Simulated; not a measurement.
Here is a calculation.

input.yaml

```yaml
crystal:
  lattice:
    - [4.53387605, -2.93796388, -2.84448813]
    - [-4.17915424, -2.17324007, 2.57872365]
    - [-4.67623927, 2.67137974, -2.77803116]
  atoms:
    - { symbol: Ba, position: [0.99294384, 0.49864198, 0.49912084] }
    - { symbol: Ba, position: [0.99811969, 0.99663923, 0.000137] }
    - { symbol: Ti, position: [0.49526869, 0.25090263, 0.73929018] }
    - { symbol: Ti, position: [0.49332958, 0.75157672, 0.24081355] }
    - { symbol: O, position: [0.5108239, 0.50216355, 0.01062875] }
    - { symbol: O, position: [0.51040972, 0.0023124, 0.5087025] }
    - { symbol: O, position: [0.49548448, 0.49573515, 0.49912776] }
    - { symbol: O, position: [0.49557131, 0.99266336, 0.99920158] }
    - { symbol: O, position: [0.01119185, 0.00686691, 0.50886708] }
    - { symbol: O, position: [0.00441694, 0.50249807, 0.00167076] }
hamiltonian:
  xc: lda
  pseudopotentials: { kind: paw_fr }
magnetization:
  noncollinear: true
  spin_orbit: true
kpoints:
  mp_grid: { grid: [7, 7, 6] }
  band_path:
    path:
      - [[-0.5, 0.0, 0.5], [0.0, 0.0, 0.0], [0.0, 0.0, -0.5]]
      - [[-0.5, 0.0, 0.0], [0.0, 0.0, 0.0], [0.5, -0.5, 0.0]]
      - [[0.0, -0.5, 0.5], [0.0, 0.0, 0.0], [0.5, -0.5, -0.5]]
      - [[0.0, -0.5, 0.0], [0.0, 0.0, 0.0]]
    npoints: 10
scf:
  occupations: { method: fermi_dirac, width: 0.05 }
  n_extra_bands: 25
output:
  forces: true
  stress: true
  eigenvalues: true
  fatbands: true
  write_density: true
  write_potential: true
  elf: true
  volumetric_format: npy
```

Potentials or basis: built-in PAW.

Launch:

```sh
$ dft run input.yaml --threads 4 --pin off --max-ram 11264MiB --backend cpu --events-out ev --progress --plain --runs-dir out
```

What does it give for the pressure?

3.2 GPa.

Predict the largest force.

0.917 eV/Å.

What does it give for the band gap on the k mesh?

0.92 eV.

Forces in eV/Å, atoms in the order of the input:
```
Ba   0.107 -0.204 -0.090
Ba  -0.018 -0.185  0.115
Ti   0.122  0.691 -0.420
Ti   0.202  0.547 -0.362
O   -0.262  0.141  0.108
O   -0.182  0.203  0.179
O    0.041 -0.704  0.266
O   -0.032 -0.836  0.375
O    0.041  0.236  0.006
O   -0.018  0.111 -0.177
```

Caveat: the pressure holds a Pulay correction of +0.8 GPa for the finite cutoff; the PAW data sets come from PBE, with cores solved anew for the run's functional, which leaves a small shift of forces and pressure.

Cost: the LDA band structure with spin-orbit coupling behind this (10 atoms in its input) took 7 min on 4 threads of Arm Neoverse V2, with a peak memory of 3.5 GiB. The host was shared, so the time is rough. The program was a development build.
